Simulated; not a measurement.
# B2Se: a trial structure relaxed

Aim: relax a trial structure of B2Se and see where it ends.

Computed with an electronic-structure code (DFT PBE, scalar-relativistic, plane waves, PAW, unless a step's input says otherwise).

## Step 1: Starting point

Symmetry: Fd-3m, No. 227, cubic system. The conventional cell has a = 7.185 Å, b = 7.185 Å, c = 7.185 Å, α = 90.00°, β = 90.00°, γ = 90.00°. B (site symmetry -3m) is surrounded by 6 B at 2.54 Å. Around Se (site symmetry -43m) lie 12 B at 2.98 Å and 4 Se at 3.11 Å.

As a file:

```
CELL_PARAMETERS angstrom
0.00000 3.59266 3.59266
3.59266 0.00000 3.59266
3.59266 3.59266 0.00000
ATOMIC_POSITIONS crystal
B 0.62500 0.62500 0.62500
B 0.12500 0.62500 0.62500
B 0.62500 0.12500 0.62500
B 0.62500 0.62500 0.12500
Se 0.00000 0.00000 0.00000
Se 0.25000 0.25000 0.25000
```

The cell is invented: species swapped into a database cell of HoAl2 (Fd-3m, No. 227), with Se on the Ho sites and B on the Al sites. Lengths come from tabulated atomic sizes and are only a guess.

## Step 2: Probe: one point on a coarse mesh

Contents of input.yaml:

```yaml
crystal:
  lattice:
    - [0.0, 3.59266382, 3.59266382]
    - [3.59266382, 0.0, 3.59266382]
    - [3.59266382, 3.59266382, 0.0]
  atoms:
    - { symbol: B, position: [0.625, 0.625, 0.625] }
    - { symbol: B, position: [0.125, 0.625, 0.625] }
    - { symbol: B, position: [0.625, 0.125, 0.625] }
    - { symbol: B, position: [0.625, 0.625, 0.125] }
    - { symbol: Se, position: [0.0, 0.0, 0.0] }
    - { symbol: Se, position: [0.25, 0.25, 0.25] }
basis:
  ecutwfc: 420
kpoints:
  mp_grid: { grid: [4, 4, 4] }
hamiltonian:
  xc: pbe
scf:
  occupations: { method: gaussian, width: 0.1 }
  lower_state_search: "off"
output:
  forces: true
  stress: true
  eigenvalues: true
```

Command:

```bash
> dft run input.yaml --threads 1 --pin off --max-ram 2560MiB --backend cpu --events-out ev --progress --plain --runs-dir out
```

Log, shortened:

```text
[...]
SCF converged after 6 iterations
Free energy (F): -11547.874761 eV
[...]
E sigma→0 (E₀):  -11547.870358 eV
Entropy (-TS):   -0.008807 eV (-1.468 meV/atom)
Fermi energy:    7.107421 eV
[...]
--- Forces (eV/Å), atoms counted from 1 ---
  atom   1  B      0.00000000    -0.00000000    -0.00000000
  atom   2  B      0.00000000    -0.00000000     0.00000000
  atom   3  B      0.00000000    -0.00000000     0.00000000
  atom   4  B      0.00000000     0.00000000    -0.00000000
  atom   5  Se     0.00000000     0.00000000     0.00000000
  atom   6  Se    -0.00000000     0.00000000     0.00000000
[...]
--- Stress (GPa, compression-positive) ---
      -13.679922      -0.000000       0.000000
        0.000000     -13.679922       0.000000
        0.000000      -0.000000     -13.679922
  P = ⅓ Tr σ = -13.6799 GPa (-136.799 kbar)
--- Band table (eV; the first three rows and the last of 8) ---
  k-point 0: bands = ["-41.1283", "-41.1283", "-41.1283", "-41.1271", "-41.1271", "-41.1246", "-41.1246", "-41.1239", "-41.1239", "-41.1239", "-7.2883", "-4.2818", "-0.3902", "3.2982", "3.2982", "3.2982", "3.3451", "3.3451", "3.3451", "3.3993", "5.0302", "5.0302", "5.0302", "6.5808", [...]
[...]
```

Wall time 2.3 s (1 thread of Arm Neoverse N1, shared host); peak memory 0.32 GiB.

The probe gives pressure -13.7 GPa, largest force 0.00 eV/Å, gap on this mesh none (metal). A cheap, loose relaxation comes first.

## Step 3: A loose first relaxation

input.yaml: that of step 2 with these lines changed.

```diff
@@ -25 +25,6 @@
   eigenvalues: true
+relax:
+  adjacent_minimum: "off"
+  f_tol: 0.04
+  max_steps: 70
+  cell: { stress_tol: 0.4 }
```

Command:

```bash
> dft run input.yaml --threads 1 --pin off --max-ram 2560MiB --backend cpu --events-out ev --progress --plain --runs-dir out
```

Log:

```text
Warning: RAYON_NUM_THREADS=1 ignored (pool sized by the plan → 1); use --threads N
Engine: dft, aarch64-unknown-linux-gnu
Pseudopotentials: kind: paw
Pseudopotential: B, paw, valence charge 3, recommended cutoff 420 eV (normal), B.paw
Pseudopotential: Se, paw, valence charge 16, recommended cutoff 420 eV (normal), Se.paw
Functional definition: PBE
  parameter kappa = 0.804
  parameter beta = 0.06672455060314922
  exchange = pbe_x(kappa = kappa, mu = beta*pi^2/3)
  correlation = pbe_c(beta = beta)
Crystal: 6 atoms, lattice volume = 92.743 Å³
Basis set: ecut = 420 eV, 1837 PW (Γ), exchange–correlation on 72×72×72 points (8 copies of the dense FFT grid, shifted against one another)
Bands: 28, of which v1, the nominal top of the filled ones, is band 22 counted from 1 (21 counted from 0)
Symmetry: 48 space group operations
Space group: Fd-3m (ITA 227), of the structure as read, at distance tolerance 4.5e-5 Å
k-points: 8 of 64
Non-local potential: B, projectors of the file, l = 0: 2, l = 1: 2, l = 2: 1
Non-local potential: Se, projectors of the file, l = 0: 2, l = 1: 2, l = 2: 3, l = 3: 1
PAW form: soft (Blöchl's): semilocal exchange-correlation on the pseudo side does not see the compensation charge
PAW one-centre angular grid: B, 110 points (default); XC on 64 Gauss nodes
PAW one-centre angular grid: Se, 590 points (default); XC on 64 Gauss nodes
Initial density: superposition of atomic densities (neutral atoms: chi_scale 0, normalization atom), corrected by the library's trained network
Initial wavefunctions: pseudopotential atomic-orbital guess
Functional: x = pbe(κ = 0.804, μ = 0.2195149727645171), c = pbe(β = 0.06672455060314922)
SCF iter   1: F=—  HF=-11547.876973 eV  |F-HF|=—  |Δ(HF+E_count)|=         —  Δρ=3.13e-3  dr2=1.51e-2  ethr=1.77e-3  ⟨swp⟩=5.0  Hψ=792  notcnv=0
preconditioner: auto → none  [insulator: Δε(μ)=0.180 eV  Ē_g=6.970 eV  σ=0.100 eV  W_gap=0.77  n_scr=14 (ndim 8)  ℏωp=18.9 eV  f_vac=0.000  D(μ)=1.60/eV (n_scr^D=14)  ε∞_Penn≈8.3]
SCF iter   2: F=—  HF=-11547.874992 eV  |F-HF|=—  |Δ(HF+E_count)|=   1.98e-3  Δρ=1.49e-3  dr2=3.28e-3  ethr=3.43e-5  ⟨swp⟩=1.0  Hψ=288  notcnv=0
SCF iter   3: F=—  HF=-11547.874770 eV  |F-HF|=—  |Δ(HF+E_count)|=   2.22e-4  Δρ=1.21e-4  dr2=8.55e-6  ethr=7.47e-6  ⟨swp⟩=2.0  Hψ=267  notcnv=0
SCF iter   4: F=—  HF=-11547.874756 eV  |F-HF|=—  |Δ(HF+E_count)|=   1.46e-5  Δρ=7.10e-5  dr2=1.61e-6  ethr=1.94e-8  ⟨swp⟩=2.0  Hψ=392  notcnv=0
SCF iter   5: F=—  HF=-11547.874761 eV  |F-HF|=—  |Δ(HF+E_count)|=   5.16e-6  Δρ=1.04e-5  dr2=1.03e-7  ethr=3.67e-9  ⟨swp⟩=2.0  Hψ=393  notcnv=0
SCF iter   6: F=-11547.874761 eV  HF=-11547.874761 eV  |F-HF|=1.16e-8  |Δ(HF+E_count)|=   5.36e-8  Δρ=2.22e-6  dr2=4.77e-9  ethr=2.27e-10  ⟨swp⟩=6.0  Hψ=858  notcnv=0
SCF 1 converged in 6 iterations: F = -11547.874761 eV  dr2 = 4.77e-9
relax step   1: F+E_penalty+E_count = -11547.87476083 eV  Δ(F+E_penalty+E_count) = +0.000e0 eV  max|allowed force component| = 4.626e-18 eV/Å  Δτ_max = 0.0000 Å  P = -13.680 GPa  Ω = 92.743 Å³  (6 SCF iters, dr2 threshold 1.00e-7 eV, accepted)
Crystal: 6 atoms, lattice volume = 79.830 Å³
Basis set: ecut = 420 eV, 1471 PW (Γ), exchange–correlation on 72×72×72 points (8 copies of the dense FFT grid, shifted against one another)
Initial density: handed on by an earlier stage of this run
Initial wavefunctions: those handed on with the density
iter 1 solved again at ethr=1.62e-3 eV; its pass at ethr=3.10e-3 eV (dr2=7.13e-1 eV) is discarded
SCF iter   1: F=—  HF=-11549.040623 eV  |F-HF|=—  |Δ(HF+E_count)|=         —  Δρ=1.79e-2  dr2=7.11e-1  ethr=1.62e-3  ⟨swp⟩=1.0  Hψ=1178  notcnv=0
preconditioner: auto → none  [insulator: Δε(μ)=0.112 eV  Ē_g=7.601 eV  σ=0.100 eV  W_gap=0.51  n_scr=14 (ndim 8)  ℏωp=20.4 eV  f_vac=0.000  D(μ)=3.43/eV (n_scr^D=26)  ε∞_Penn≈8.2]
SCF iter   2: F=—  HF=-11548.925520 eV  |F-HF|=—  |Δ(HF+E_count)|=   1.15e-1  Δρ=5.88e-3  dr2=7.00e-2  ethr=1.62e-3  ⟨swp⟩=2.0  Hψ=268  notcnv=0
SCF iter   3: F=—  HF=-11548.914394 eV  |F-HF|=—  |Δ(HF+E_count)|=   1.11e-2  Δρ=6.76e-4  dr2=2.18e-4  ethr=1.59e-4  ⟨swp⟩=1.5  Hψ=239  notcnv=0
SCF iter   4: F=—  HF=-11548.914644 eV  |F-HF|=—  |Δ(HF+E_count)|=   2.49e-4  Δρ=1.60e-4  dr2=3.93e-5  ethr=4.96e-7  ⟨swp⟩=2.2  Hψ=352  notcnv=0
SCF iter   5: F=—  HF=-11548.914636 eV  |F-HF|=—  |Δ(HF+E_count)|=   7.93e-6  Δρ=4.99e-5  dr2=4.16e-6  ethr=8.93e-8  ⟨swp⟩=2.1  Hψ=347  notcnv=0
SCF iter   6: F=-11548.914635 eV  HF=-11548.914635 eV  |F-HF|=2.62e-7  |Δ(HF+E_count)|=   1.19e-7  Δρ=1.24e-5  dr2=3.06e-7  ethr=1.36e-9  ⟨swp⟩=5.1  Hψ=887  notcnv=0
SCF 2 converged in 6 iterations: F = -11548.914635 eV  dr2 = 3.06e-7
relax step   2: F+E_penalty+E_count = -11548.91463519 eV  Δ(F+E_penalty+E_count) = -1.040e0 eV  max|allowed force component| = 3.662e-17 eV/Å  Δτ_max = 0.0000 Å  P = -11.070 GPa  Ω = 79.830 Å³  energy of the carried Pulay correction = +4.869e-3 eV  (6 SCF iters, dr2 threshold 6.00e-7 eV, accepted)
Crystal: 6 atoms, lattice volume = 68.174 Å³
Basis set: ecut = 420 eV, 1363 PW (Γ), exchange–correlation on 72×72×72 points (8 copies of the dense FFT grid, shifted against one another)
iter 1 solved again at ethr=1.87e-3 eV; its pass at ethr=3.10e-3 eV (dr2=8.23e-1 eV) is discarded
SCF iter   1: F=—  HF=-11549.664009 eV  |F-HF|=—  |Δ(HF+E_count)|=         —  Δρ=2.17e-2  dr2=8.22e-1  ethr=1.87e-3  ⟨swp⟩=1.0  Hψ=1204  notcnv=0
preconditioner: auto → Kerker (q_TF=auto, 2.536 Å⁻¹)  [metal: Δε(μ)=0.067 eV  Ē_g=8.476 eV  σ=0.100 eV  W_gap=0.36  n_scr=14 (ndim 8)  ℏωp=22.0 eV  f_vac=0.000  D(μ)=6.78/eV (n_scr^D=88)]
SCF iter   2: F=—  HF=-11549.568644 eV  |F-HF|=—  |Δ(HF+E_count)|=   9.54e-2  Δρ=1.33e-2  dr2=3.27e-1  ethr=1.87e-3  ⟨swp⟩=1.0  Hψ=224  notcnv=0
preconditioner: auto → none  [insulator: Δε(μ)=0.130 eV  Ē_g=8.493 eV  σ=0.100 eV  W_gap=0.64  n_scr=14 (ndim 8)  ℏωp=22.0 eV  f_vac=0.000  D(μ)=5.22/eV (n_scr^D=58)  ε∞_Penn≈7.7]
SCF iter   3: F=—  HF=-11549.500524 eV  |F-HF|=—  |Δ(HF+E_count)|=   6.81e-2  Δρ=1.98e-3  dr2=6.82e-3  ethr=7.43e-4  ⟨swp⟩=2.0  Hψ=282  notcnv=0
SCF iter   4: F=—  HF=-11549.498733 eV  |F-HF|=—  |Δ(HF+E_count)|=   1.79e-3  Δρ=6.05e-4  dr2=3.72e-4  ethr=1.55e-5  ⟨swp⟩=2.0  Hψ=408  notcnv=0
SCF iter   5: F=—  HF=-11549.498680 eV  |F-HF|=—  |Δ(HF+E_count)|=   5.34e-5  Δρ=1.29e-4  dr2=2.88e-5  ethr=8.45e-7  ⟨swp⟩=2.6  Hψ=373  notcnv=0
SCF iter   6: F=—  HF=-11549.498673 eV  |F-HF|=—  |Δ(HF+E_count)|=   6.49e-6  Δρ=2.08e-5  dr2=7.23e-7  ethr=6.54e-8  ⟨swp⟩=1.9  Hψ=239  notcnv=0
SCF iter   7: F=-11549.498673 eV  HF=-11549.498673 eV  |F-HF|=1.81e-9  |Δ(HF+E_count)|=   1.43e-7  Δρ=1.10e-6  dr2=1.06e-9  ethr=1.36e-9  ⟨swp⟩=3.8  Hψ=588  notcnv=0
SCF 3 converged in 7 iterations: F = -11549.498673 eV  dr2 = 1.06e-9
relax step   3: F+E_penalty+E_count = -11549.49867305 eV  Δ(F+E_penalty+E_count) = -5.840e-1 eV  max|allowed force component| = 1.773e-17 eV/Å  Δτ_max = 0.0000 Å  P = -4.271 GPa  Ω = 68.174 Å³  energy of the carried Pulay correction = +9.938e-3 eV  (7 SCF iters, dr2 threshold 6.00e-7 eV, accepted)
Crystal: 6 atoms, lattice volume = 62.464 Å³
Basis set: ecut = 420 eV, 1243 PW (Γ), exchange–correlation on 72×72×72 points (8 copies of the dense FFT grid, shifted against one another)
iter 1 solved again at ethr=5.74e-4 eV; its pass at ethr=3.10e-3 eV (dr2=2.53e-1 eV) is discarded
SCF iter   1: F=—  HF=-11549.577496 eV  |F-HF|=—  |Δ(HF+E_count)|=         —  Δρ=1.29e-2  dr2=2.53e-1  ethr=5.74e-4  ⟨swp⟩=1.0  Hψ=1182  notcnv=0
preconditioner: auto → none  [insulator: Δε(μ)=0.230 eV  Ē_g=9.065 eV  σ=0.100 eV  W_gap=0.82  n_scr=14 (ndim 8)  ℏωp=23.0 eV  f_vac=0.000  D(μ)=3.60/eV (n_scr^D=26)  ε∞_Penn≈7.4]
SCF iter   2: F=—  HF=-11549.525685 eV  |F-HF|=—  |Δ(HF+E_count)|=   5.18e-2  Δρ=5.44e-3  dr2=4.20e-2  ethr=5.74e-4  ⟨swp⟩=2.0  Hψ=266  notcnv=0
SCF iter   3: F=—  HF=-11549.515455 eV  |F-HF|=—  |Δ(HF+E_count)|=   1.02e-2  Δρ=4.41e-4  dr2=7.55e-5  ethr=9.54e-5  ⟨swp⟩=2.0  Hψ=281  notcnv=0
SCF iter   4: F=—  HF=-11549.515477 eV  |F-HF|=—  |Δ(HF+E_count)|=   2.25e-5  Δρ=9.10e-5  dr2=2.35e-6  ethr=1.72e-7  ⟨swp⟩=2.0  Hψ=427  notcnv=0
iter 5 did not close the SCF: its close was put off for the readings that it lacked (scf_convergence_deferred on its scf_iter line)
SCF iter   5: F=-11549.515474 eV  HF=-11549.515474 eV  |F-HF|=6.27e-8  |Δ(HF+E_count)|=   2.87e-6  Δρ=2.17e-5  dr2=1.50e-7  ethr=5.35e-9  ⟨swp⟩=2.0  Hψ=402  notcnv=0
SCF iter   6: F=-11549.515474 eV  HF=-11549.515474 eV  |F-HF|=1.01e-8  |Δ(HF+E_count)|=   1.09e-7  Δρ=5.73e-6  dr2=5.27e-9  ethr=3.40e-10  ⟨swp⟩=2.2  Hψ=734  notcnv=0
SCF 4 converged in 6 iterations: F = -11549.515474 eV  dr2 = 5.27e-9
relax step   4: F+E_penalty+E_count = -11549.51547433 eV  Δ(F+E_penalty+E_count) = -1.680e-2 eV  max|allowed force component| = 2.091e-17 eV/Å  Δτ_max = 0.0000 Å  P = +4.347 GPa  Ω = 62.464 Å³  energy of the carried Pulay correction = +1.270e-2 eV  (6 SCF iters, dr2 threshold 6.00e-7 eV, accepted)
Crystal: 6 atoms, lattice volume = 64.812 Å³
iter 1 solved again at ethr=1.31e-4 eV; its pass at ethr=3.10e-3 eV (dr2=5.74e-2 eV) is discarded
SCF iter   1: F=—  HF=-11549.559319 eV  |F-HF|=—  |Δ(HF+E_count)|=         —  Δρ=6.00e-3  dr2=5.75e-2  ethr=1.31e-4  ⟨swp⟩=1.0  Hψ=1140  notcnv=0
preconditioner: auto → none  [insulator: Δε(μ)=0.185 eV  Ē_g=8.869 eV  σ=0.100 eV  W_gap=0.67  n_scr=14 (ndim 8)  ℏωp=22.6 eV  f_vac=0.000  D(μ)=3.42/eV (n_scr^D=26)  ε∞_Penn≈7.5]
SCF iter   2: F=—  HF=-11549.549134 eV  |F-HF|=—  |Δ(HF+E_count)|=   1.02e-2  Δρ=2.90e-3  dr2=1.29e-2  ethr=1.31e-4  ⟨swp⟩=1.1  Hψ=228  notcnv=0
SCF iter   3: F=—  HF=-11549.546145 eV  |F-HF|=—  |Δ(HF+E_count)|=   2.99e-3  Δρ=2.36e-4  dr2=3.99e-5  ethr=2.93e-5  ⟨swp⟩=2.0  Hψ=248  notcnv=0
SCF iter   4: F=—  HF=-11549.546141 eV  |F-HF|=—  |Δ(HF+E_count)|=   4.32e-6  Δρ=3.99e-5  dr2=6.21e-7  ethr=9.07e-8  ⟨swp⟩=2.0  Hψ=403  notcnv=0
iter 5 did not close the SCF: its close was put off for the readings that it lacked (scf_convergence_deferred on its scf_iter line)
SCF iter   5: F=-11549.546140 eV  HF=-11549.546140 eV  |F-HF|=6.24e-8  |Δ(HF+E_count)|=   1.24e-6  Δρ=1.36e-5  dr2=2.89e-8  ethr=1.41e-9  ⟨swp⟩=2.0  Hψ=402  notcnv=0
SCF iter   6: F=-11549.546140 eV  HF=-11549.546140 eV  |F-HF|=5.11e-10  |Δ(HF+E_count)|=   6.65e-8  Δρ=1.23e-6  dr2=2.68e-10  ethr=6.58e-11  ⟨swp⟩=2.0  Hψ=650  notcnv=0
SCF 5 converged in 6 iterations: F = -11549.546140 eV  dr2 = 2.68e-10
relax step   5: F+E_penalty+E_count = -11549.54613989 eV  Δ(F+E_penalty+E_count) = -3.067e-2 eV  max|allowed force component| = 1.137e-17 eV/Å  Δτ_max = 0.0000 Å  P = +0.164 GPa  Ω = 64.812 Å³  energy of the carried Pulay correction = +1.154e-2 eV  (6 SCF iters, dr2 threshold 6.00e-7 eV, accepted)
Basis set: ecut = 420 eV, 1243 PW (Γ), exchange–correlation on 64×64×64 points (8 copies of the dense FFT grid, shifted against one another)
Initial wavefunctions: pseudopotential atomic-orbital guess (no wavefunctions were taken with the density)
iter 1 solved again at ethr=1.22e-8 eV; its pass at ethr=3.10e-3 eV (dr2=5.38e-6 eV) is discarded
SCF iter   1: F=—  HF=-11549.539871 eV  |F-HF|=—  |Δ(HF+E_count)|=         —  Δρ=2.51e-4  dr2=4.39e-6  ethr=1.22e-8  ⟨swp⟩=2.9  Hψ=1451  notcnv=0
preconditioner: auto → none  [insulator: Δε(μ)=0.264 eV  Ē_g=8.852 eV  σ=0.100 eV  W_gap=0.76  n_scr=14 (ndim 8)  ℏωp=22.6 eV  f_vac=0.000  D(μ)=3.52/eV (n_scr^D=26)  ε∞_Penn≈7.5]
SCF iter   2: F=—  HF=-11549.539900 eV  |F-HF|=—  |Δ(HF+E_count)|=   2.93e-5  Δρ=1.29e-4  dr2=1.12e-6  ethr=9.98e-9  ⟨swp⟩=2.0  Hψ=403  notcnv=0
SCF iter   3: F=—  HF=-11549.539908 eV  |F-HF|=—  |Δ(HF+E_count)|=   8.02e-6  Δρ=3.45e-5  dr2=8.52e-8  ethr=2.54e-9  ⟨swp⟩=2.0  Hψ=312  notcnv=0
iter 4 did not close the SCF: its close was put off for the readings that it lacked (scf_convergence_deferred on its scf_iter line)
SCF iter   4: F=-11549.539909 eV  HF=-11549.539909 eV  |F-HF|=1.25e-9  |Δ(HF+E_count)|=   6.07e-7  Δρ=2.29e-6  dr2=2.82e-9  ethr=1.94e-10  ⟨swp⟩=2.2  Hψ=342  notcnv=0
iter 5 did not close the SCF: its close was put off for the readings that it lacked (scf_convergence_deferred on its scf_iter line)
SCF iter   5: F=-11549.539909 eV  HF=-11549.539909 eV  |F-HF|=7.28e-12  |Δ(HF+E_count)|=  5.82e-11  Δρ=1.53e-7  dr2=1.65e-11  ethr=6.41e-12  ⟨swp⟩=2.4  Hψ=341  notcnv=0
SCF iter   6: F=-11549.539909 eV  HF=-11549.539909 eV  |F-HF|=1.82e-12  |Δ(HF+E_count)|=  5.46e-12  Δρ=1.91e-8  dr2=1.30e-13  ethr=1.00e-12  ⟨swp⟩=2.0  Hψ=543  notcnv=0
SCF 6 converged in 6 iterations: F = -11549.539909 eV  dr2 = 1.30e-13
relax step   6: F+E_penalty+E_count = -11549.53990883 eV  Δ(F+E_penalty+E_count) = +6.231e-3 eV  max|allowed force component| = 1.301e-17 eV/Å  Δτ_max = 0.0000 Å  P = +0.116 GPa  Ω = 64.812 Å³  stress off target by 1.16e-1 GPa  SCF on the basis re-selected at this cell (its energy is not comparable with the rows above)  (6 SCF iters)
basis re-selected at this cell: Δ(F+E_penalty+E_count) = +6.231e-3 eV, ΔP = -0.048 GPa vs the last step (what re-selecting the basis moved, of the pressure what is left beyond the Pulay correction that the steps carried, after the strain that the cell walked since its last selection, with what the two solves' SCF thresholds leave and, on support functions, any second-order correction that the steps lacked; it is no measure of the basis error at this ecutwfc). The dense FFT grid was sized anew with the basis: this SCF ran on 32×32×32 points, the steps before it on 36×36×36, so part of this shift can come from that change (see relax.cell in the input reference). This SCF's stress stands 1.16e-1 GPa from its target on what of the cell is left free (relax.cell.stress_tol is 4.00e-1 GPa) and its largest allowed force component is 1.30e-17 eV/Å (relax.f_tol is 4.00e-2 eV/Å): within both
SCF converged after 6 iterations
Free energy (F): -11549.539909 eV
Harris-Foulkes:  -11549.539909 eV  (|F-HF|=1.82e-12)
Internal energy: -11549.522309 eV  (E = F + TS)
E sigma→0 (E₀):  -11549.531109 eV
Entropy (-TS):   -0.017600 eV (-2.933 meV/atom)
Fermi energy:    12.695449 eV
--- Per-component energies (eV) ---
  E_band       = -588.818401
  E_kinetic    = 399.745530
  E_local      = -4569.204108  (includes V_loc(G=0)·N_el)
  E_nonlocal   = -1131.605961
  E_hartree    = 2316.107427
  E_xc         = -330.454001
  E_vxc        = -340.877818  (∫ρ·V_xc dr)
  E_paw        = -4139.349180  (= ΣΔE_a)
  E_vpaw       = 420.910310  (= ΣTr[D̂ρ^β])
  E_aug_tail   = -0.001225  (compensation charges beyond the density's cutoff)
  E_ewald      = -4094.760792
  E_smearing   = -0.017600  (= −TS)
  E_closure    = 0.000000  (closes the sum)
  Σ components = -11549.539909   (vs F -11549.539909, Δ=0.00e0)
--- Forces (eV/Å), atoms counted from 1 ---
  atom   1  B      0.00000000    -0.00000000     0.00000000
  atom   2  B     -0.00000000     0.00000000    -0.00000000
  atom   3  B     -0.00000000     0.00000000    -0.00000000
  atom   4  B      0.00000000     0.00000000     0.00000000
  atom   5  Se     0.00000000    -0.00000000     0.00000000
  atom   6  Se     0.00000000     0.00000000    -0.00000000
  max |Σ_I F_I| component: 5.78e-18 eV/Å
--- Stress (GPa, compression-positive) ---
        0.116154      -0.000000      -0.000000
       -0.000000       0.116154      -0.000000
       -0.000000      -0.000000       0.116154
  P = ⅓ Tr σ = 0.1162 GPa (1.162 kbar)
--- Band table (eV; the first three rows and the last of 8) ---
  k-point 0: bands = ["-36.6650", "-36.6650", "-36.6650", "-36.6595", "-36.6595", "-36.6480", "-36.6480", "-36.6468", "-36.6468", "-36.6468", "-5.0654", "1.0327", "4.4531", "6.5178", "6.5178", "6.5178", "6.9973", "7.0232", "7.0232", "7.0232", "10.5593", "10.5593", "10.5593", "10.5762", "10.5762", "17.1113", "17.1113", "17.1113"]
  k-point 1: bands = ["-36.6659", "-36.6659", "-36.6640", "-36.6581", "-36.6581", "-36.6496", "-36.6496", "-36.6478", "-36.6456", "-36.6456", "-4.5491", "-0.0254", "2.8182", "5.6604", "5.6604", "5.8059", "7.1327", "7.5954", "7.5954", "9.6643", "9.6643", "11.1588", "12.9511", "13.7743", "13.7743", "14.3456", "15.9679", "15.9679"]
  k-point 2: bands = ["-36.6665", "-36.6665", "-36.6629", "-36.6571", "-36.6571", "-36.6505", "-36.6505", "-36.6489", "-36.6451", "-36.6451", "-3.6329", "-1.5639", "2.1357", "5.1841", "5.3731", "5.3731", "6.9686", "6.9686", "9.7456", "10.6881", "12.5439", "12.5439", "12.5496", "12.5496", "14.5361", "16.3883", "16.3883", "17.1755"]
  k-point 7: bands = ["-36.6678", "-36.6678", "-36.6570", "-36.6570", "-36.6539", "-36.6539", "-36.6526", "-36.6526", "-36.6438", "-36.6438", "-2.3903", "-2.3903", "1.6333", "1.6333", "6.7378", "6.7378", "6.9621", "6.9621", "12.6453", "12.6453", "12.9100", "12.9100", "13.4283", "13.4283", "13.7965", "13.7965", "16.7063", "16.7063"]
--- Relaxed structure (5 steps of the walk, 5 accepted, 1 SCFs on fresh bases) ---
  F+E_penalty+E_count = -11549.53990883 eV   max|allowed force component| = 1.301e-17 eV/Å   (the final SCF, on the basis selected at the relaxed cell)
  cell:  # Å, volume = 64.8119 Å³
    - [-3.125692303732741e-33, 3.1881716478066755, 3.1881716478066755]
    - [3.1881716478066755, -7.006134314896285e-35, 3.1881716478066755]
    - [3.1881716478066755, 3.1881716478066755, 1.1607894412440267e-33]
  atoms:
    - { symbol: B, position: [0.6250000000000001, 0.6250000000000001, 0.6250000000000001] }
    - { symbol: B, position: [0.12499999999999989, 0.6250000000000001, 0.625] }
    - { symbol: B, position: [0.6250000000000001, 0.12499999999999989, 0.625] }
    - { symbol: B, position: [0.6250000000000001, 0.6250000000000001, 0.12499999999999989] }
    - { symbol: Se, position: [8.988645312711134e-35, 4.074003294227498e-34, -2.203971855941406e-35] }
    - { symbol: Se, position: [0.25, 0.25, 0.25] }
```

Run time: 15 s. Hardware: 1 thread of Arm Neoverse N1, shared host; peak memory 0.34 GiB.

Relaxation path:

| step | E - E(step 1) (eV/cell) | largest force component (eV/Å) | pressure (GPa) | volume (Å³) |
| --- | --- | --- | --- | --- |
| 1 | 0.0000 | 0.0000 | -13.68 | 92.74 |
| 2 | -1.0399 | 0.0000 | -11.07 | 79.83 |
| 3 | -1.6239 | 0.0000 | -4.27 | 68.17 |
| 4 | -1.6407 | 0.0000 | 4.35 | 62.46 |
| 5 | -1.6714 | 0.0000 | 0.16 | 64.81 |
| 6 | -1.6651 | 0.0000 | 0.12 | 64.81 |

Step 1 is the start. Step 6 repeats the geometry before it on a plane-wave basis chosen anew for that cell, so its energy need not be comparable with the rows above.

Lengths and angles in the start's conventional setting:

|  | before | after | change |
| --- | --- | --- | --- |
| a (Å) | 7.185 | 6.376 | -11.3 % |
| b (Å) | 7.185 | 6.376 | -11.3 % |
| c (Å) | 7.185 | 6.376 | -11.3 % |
| volume (Å³/atom) | 15.46 | 10.80 | -30.1 % |
| shortest distance (Å) | 2.540 | 2.254 | -11.3 % |
| space group (0.01 Å) | Fd-3m | Fd-3m | same |

Forces and stress were held to the start's 48 operations: a distortion of lower symmetry was not tested.

(Continued in part 2 of 2.)
